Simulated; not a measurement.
# GaP₂H (triplet): one geometry, many settings at a displaced geometry (v1), part 2 of 2

Gaussian basis; the settings change from run to run. The steps go on from the part before.

## (6) MRCISD+Q(relaxed)(4,3)/STO-3G

The input, in.yaml:

```yaml
crystal:
  periodic: [false, false, false]
  atoms:
    - {symbol: P, position_ang: [0.002319, -0.310297, 2.756238]}
    - {symbol: Ga, position_ang: [0.001541, -0.349110, 0.529266]}
    - {symbol: P, position_ang: [0.049451, -0.354395, -1.692053]}
    - {symbol: H, position_ang: [-0.053311, 1.013802, -1.593451]}
basis:
  gaussian: {orbitals: STO-3G}
magnetization: {spin_polarized: false, initial_magnetization: 2}
correlation: {method: fic_mrcisd_q_relaxed, electrons: outside_noble_gas, active_space: {window: {electrons: 4, orbitals: 3}}}
```

The run is started by

```console
dft run in.yaml --threads 1 --pin off --events-out ev --progress --plain --max-ram 2393MiB
```

The log of the run:

```text
Functional definition: HF
  name "HF"
  cite "Fock, Z. Phys. 61, 126 (1930) doi:10.1007/BF01340294"
  parent pbe
  exchange = exact_x
  correlation = 0
382 factors; integrals over basis functions are off by at most 3.1e-5 eV
mean field evaluation 1: about -70072.0908 eV, gradient 2.1e1 eV
mean field evaluation 2: about -70072.1120 eV, gradient 2.1e1 eV
mean field evaluation 4: about -70074.2598 eV, gradient 4.3e0 eV
mean field evaluation 8: about -70075.1203 eV, gradient 6.9e-1 eV
mean field evaluation 16: about -70075.1390 eV, gradient 3.2e-2 eV
mean field evaluation 32: about -70075.1293 eV, gradient 3.0e-1 eV
mean field evaluation 64: about -70076.4929 eV, gradient 9.4e-1 eV
mean field evaluation 96: about -70078.1303 eV, gradient 4.0e-4 eV
mean field evaluation 128: about -70078.1303 eV, gradient 2.4e-4 eV
mean field evaluation 160: about -70078.1303 eV, gradient 1.2e-3 eV
mean field evaluation 192: about -70078.1303 eV, gradient 7.2e-4 eV
mean field evaluation 224: about -70078.1170 eV, gradient 1.6e-1 eV
mean field evaluation 256: about -70078.1248 eV, gradient 1.5e-2 eV
mean field evaluation 288: about -70075.1398 eV, gradient 2.5e-3 eV
mean field -70078.13032239 eV, -2575.3237886852 hartree, gradient 6.2e-6 eV, S^2 2.000000; 18 other end points of the search recorded, 0 dependent functions left out
reference -70078.13032239 eV, -2575.3237886852 hartree; 32, 30 occupied and 5, 7 virtual orbitals, 382 factors
state -70078.13032240 eV, -2575.3237886852 hartree
contracted CI cycle   1: correlation 0.00000000 eV, 0.0000000000 hartree, residual 1.09e1 eV
contracted CI cycle   2: correlation -3.83880328 eV, -0.1410734187 hartree, residual 2.99e0 eV
contracted CI cycle   3: correlation -4.21731034 eV, -0.1549832965 hartree, residual 1.53e0 eV
contracted CI cycle   4: correlation -4.33666321 eV, -0.1593694335 hartree, residual 7.10e-1 eV
contracted CI cycle   5: correlation -4.36094057 eV, -0.1602616101 hartree, residual 3.30e-1 eV
contracted CI cycle   6: correlation -4.36562281 eV, -0.1604336793 hartree, residual 1.51e-1 eV
contracted CI cycle   7: correlation -4.36675364 eV, -0.1604752364 hartree, residual 7.53e-2 eV
contracted CI cycle   8: correlation -4.36698783 eV, -0.1604838428 hartree, residual 2.87e-2 eV
contracted CI cycle   9: correlation -4.36701817 eV, -0.1604849576 hartree, residual 1.21e-2 eV
contracted CI cycle  10: correlation -4.36702397 eV, -0.1604851708 hartree, residual 5.91e-3 eV
contracted CI cycle  11: correlation -4.36702535 eV, -0.1604852215 hartree, residual 2.51e-3 eV
contracted CI cycle  12: correlation -4.36702561 eV, -0.1604852312 hartree, residual 9.91e-4 eV
contracted CI cycle  13: correlation -4.36702565 eV, -0.1604852326 hartree, residual 4.12e-4 eV
state -70078.13032240 eV, -2575.3237886852 hartree; corrected -70083.62028493 eV, -2575.5255410872 hartree
state -70078.12263079 eV, -2575.3235060240 hartree
contracted CI cycle   1: correlation 0.00000000 eV, 0.0000000000 hartree, residual 1.12e1 eV
contracted CI cycle   2: correlation -3.67111284 eV, -0.1349109085 hartree, residual 2.99e0 eV
contracted CI cycle   3: correlation -4.15376231 eV, -0.1526479495 hartree, residual 1.39e0 eV
contracted CI cycle   4: correlation -4.25326709 eV, -0.1563046826 hartree, residual 8.07e-1 eV
contracted CI cycle   5: correlation -4.27877256 eV, -0.1572419913 hartree, residual 3.13e-1 eV
contracted CI cycle   6: correlation -4.28304819 eV, -0.1573991180 hartree, residual 1.31e-1 eV
contracted CI cycle   7: correlation -4.28373339 eV, -0.1574242985 hartree, residual 5.63e-2 eV
contracted CI cycle   8: correlation -4.28386182 eV, -0.1574290181 hartree, residual 2.11e-2 eV
contracted CI cycle   9: correlation -4.28387967 eV, -0.1574296743 hartree, residual 9.41e-3 eV
contracted CI cycle  10: correlation -4.28388313 eV, -0.1574298014 hartree, residual 4.07e-3 eV
contracted CI cycle  11: correlation -4.28388382 eV, -0.1574298265 hartree, residual 1.86e-3 eV
contracted CI cycle  12: correlation -4.28388397 eV, -0.1574298323 hartree, residual 9.07e-4 eV
state -70078.12263079 eV, -2575.3235060240 hartree; corrected -70083.50472050 eV, -2575.5212941725 hartree
state -70078.13032240 eV, -2575.3237886852 hartree; corrected -70083.62028493 eV, -2575.5255410872 hartree
state -70075.13981705 eV, -2575.2138896410 hartree
contracted CI cycle   1: correlation 0.00000000 eV, 0.0000000000 hartree, residual 9.27e0 eV
contracted CI cycle   2: correlation -2.78048627 eV, -0.1021809858 hartree, residual 2.26e0 eV
contracted CI cycle   3: correlation -3.02262310 eV, -0.1110793500 hartree, residual 9.96e-1 eV
contracted CI cycle   4: correlation -3.07410696 eV, -0.1129713472 hartree, residual 4.92e-1 eV
contracted CI cycle   5: correlation -3.08742460 eV, -0.1134607614 hartree, residual 2.41e-1 eV
contracted CI cycle   6: correlation -3.09035220 eV, -0.1135683486 hartree, residual 1.37e-1 eV
contracted CI cycle   7: correlation -3.09131407 eV, -0.1136036969 hartree, residual 6.66e-2 eV
contracted CI cycle   8: correlation -3.09149153 eV, -0.1136102184 hartree, residual 2.64e-2 eV
contracted CI cycle   9: correlation -3.09151827 eV, -0.1136112008 hartree, residual 9.31e-3 eV
contracted CI cycle  10: correlation -3.09152149 eV, -0.1136113191 hartree, residual 3.27e-3 eV
contracted CI cycle  11: correlation -3.09152190 eV, -0.1136113344 hartree, residual 1.25e-3 eV
contracted CI cycle  12: correlation -3.09152197 eV, -0.1136113369 hartree, residual 6.26e-4 eV
state -70075.13981705 eV, -2575.2138896410 hartree; corrected -70078.81414425 eV, -2575.3489186750 hartree
state -70078.13032240 eV, -2575.3237886852 hartree; corrected -70083.62028493 eV, -2575.5255410872 hartree
WARN: 1 active orbitals are nearly empty or full. The corrections depend on them more than the energy does, and are more stable in an active space without them
Total energy: -70083.62028493 eV, -2575.5255410872 hartree
```

Run time: 18 s. Hardware: 1 thread of Arm Neoverse V1, shared host.

From the report: 9 determinants; active occupations 2.00, 1.00, 1.00. The report marks this result as in doubt.

## (7) CCSD on UHF/cc-pVDZ

The input, in.yaml:

```yaml
crystal:
  periodic: [false, false, false]
  atoms:
    - {symbol: P, position_ang: [0.002319, -0.310297, 2.756238]}
    - {symbol: Ga, position_ang: [0.001541, -0.349110, 0.529266]}
    - {symbol: P, position_ang: [0.049451, -0.354395, -1.692053]}
    - {symbol: H, position_ang: [-0.053311, 1.013802, -1.593451]}
basis:
  gaussian: {orbitals: cc-pVDZ}
magnetization: {spin_polarized: true, initial_magnetization: 2}
correlation: {method: ccsd, electrons: valence, diis_vectors: 1}
```

Same command.

The log of the run:

```text
Functional definition: HF
  name "HF"
  cite "Fock, Z. Phys. 61, 126 (1930) doi:10.1007/BF01340294"
  parent pbe
  exchange = exact_x
  correlation = 0
753 factors; integrals over basis functions are off by at most 1.2e-3 eV
mean field evaluation 1: about -70890.5091 eV, gradient 1.1e1 eV
mean field evaluation 2: about -70890.5157 eV, gradient 1.1e1 eV
mean field evaluation 4: about -70892.0552 eV, gradient 2.3e0 eV
mean field evaluation 8: about -70892.2740 eV, gradient 2.8e-1 eV
mean field evaluation 16: about -70892.2951 eV, gradient 4.5e-6 eV
mean field evaluation 32: about -70892.2951 eV, gradient 4.7e-3 eV
mean field evaluation 64: about -70892.2928 eV, gradient 1.4e-1 eV
mean field evaluation 96: about -70891.7872 eV, gradient 1.3e0 eV
mean field evaluation 128: about -70891.8502 eV, gradient 9.8e-3 eV
mean field evaluation 160: about -70892.0353 eV, gradient 1.4e0 eV
mean field evaluation 192: about -70890.4699 eV, gradient 2.5e0 eV
mean field evaluation 224: about -70890.5000 eV, gradient 6.3e-1 eV
mean field evaluation 256: about -70890.3541 eV, gradient 4.0e-2 eV
mean field evaluation 288: about -70889.8232 eV, gradient 1.4e0 eV
mean field evaluation 320: about -70887.7259 eV, gradient 1.1e1 eV
mean field evaluation 352: about -70890.3300 eV, gradient 3.6e-2 eV
mean field -70892.29514091 eV, -2605.2437939050 hartree, gradient 4.5e-6 eV, S^2 2.341727; 15 other end points of the search recorded, 0 dependent functions left out
determinant -70892.29514091 eV, -2605.2437939050 hartree, with singles and doubles -70900.55018195 eV, -2605.5471610676 hartree
determinant -70891.85019314 eV, -2605.2274423760 hartree, with singles and doubles -70900.05394867 eV, -2605.5289248311 hartree
determinant -70890.54390261 eV, -2605.1794370845 hartree, with singles and doubles -70899.03040596 eV, -2605.4913103303 hartree
determinant -70890.35438033 eV, -2605.1724722692 hartree, with singles and doubles -70898.73880252 eV, -2605.4805941014 hartree
determinant -70890.34046152 eV, -2605.1719607622 hartree, with singles and doubles -70899.20330523 eV, -2605.4976642611 hartree
determinant -70890.33826166 eV, -2605.1718799189 hartree, with singles and doubles -70897.90183736 eV, -2605.4498361990 hartree
determinant -70889.64119519 eV, -2605.1462631986 hartree, with singles and doubles -70897.14519266 eV, -2605.4220300193 hartree
determinant -70892.29514091 eV, -2605.2437939050 hartree, with singles and doubles -70900.55571822 eV, -2605.5473645219 hartree
determinant -70891.85019314 eV, -2605.2274423760 hartree, with singles and doubles -70900.05685490 eV, -2605.5290316330 hartree
19 core orbitals not correlated: weight in the atoms' cores, before any rotation towards them, 1.000 or more for the frozen orbitals, at most 0.000 for the correlated occupied ones
reference -70892.29514091 eV, -2605.2437939050 hartree; 13, 11 occupied and 36, 38 virtual orbitals, 753 factors
second order -6.93155980 eV of doubles, -0.00000000 eV of singles
cycle   1  -8.26057832 eV  change   -1.0e-6 eV  update   7.3e-6
Total energy: -70900.55571923 eV, -2605.5473645590 hartree
```

Run time: 48 s. Hardware: 1 thread of Arm Neoverse V1, shared host.

From the report: ⟨S²⟩ of the determinant 2.342 (pure triplet: 2.00); correlation -8.2606 eV; T1 0.036; largest double amplitude 0.10.

## (8) All runs side by side

 † marks a result that the program doubts.

```csv
level,correlated,functions,energy (eV),time
"MRCISD+Q(4,3)/STO-3G †",all,37,-70083.7441,19 s
CISDT/STO-3G,outside noble gas,37,-70082.7084,14 s
HF/cc-pVDZ,,68,-70892.2921,10 s
"MRCISD+Q(relaxed)(4,4)/STO-3G (mean of several states)",outside noble gas,37,-70082.9101,27 s
"MRCISD+Q(relaxed)(4,3)/STO-3G †",outside noble gas,37,-70083.6203,18 s
CCSD on UHF/cc-pVDZ,valence,68,-70900.5557,48 s
```

## (9) What came out

This closing draws on all 2 parts.

| quantity | value |
| --- | --- |
| runs | 6 |
| quickest | HF/cc-pVDZ, 10 s |
| slowest | CCSD on UHF/cc-pVDZ, 48 s |

**Reading.** Total energies in different bases, with other cores or another treatment of relativity can't be set against each other. CCSD on UHF/cc-pVDZ took 5 times as long as HF/cc-pVDZ; the jobs differ in more than the method.
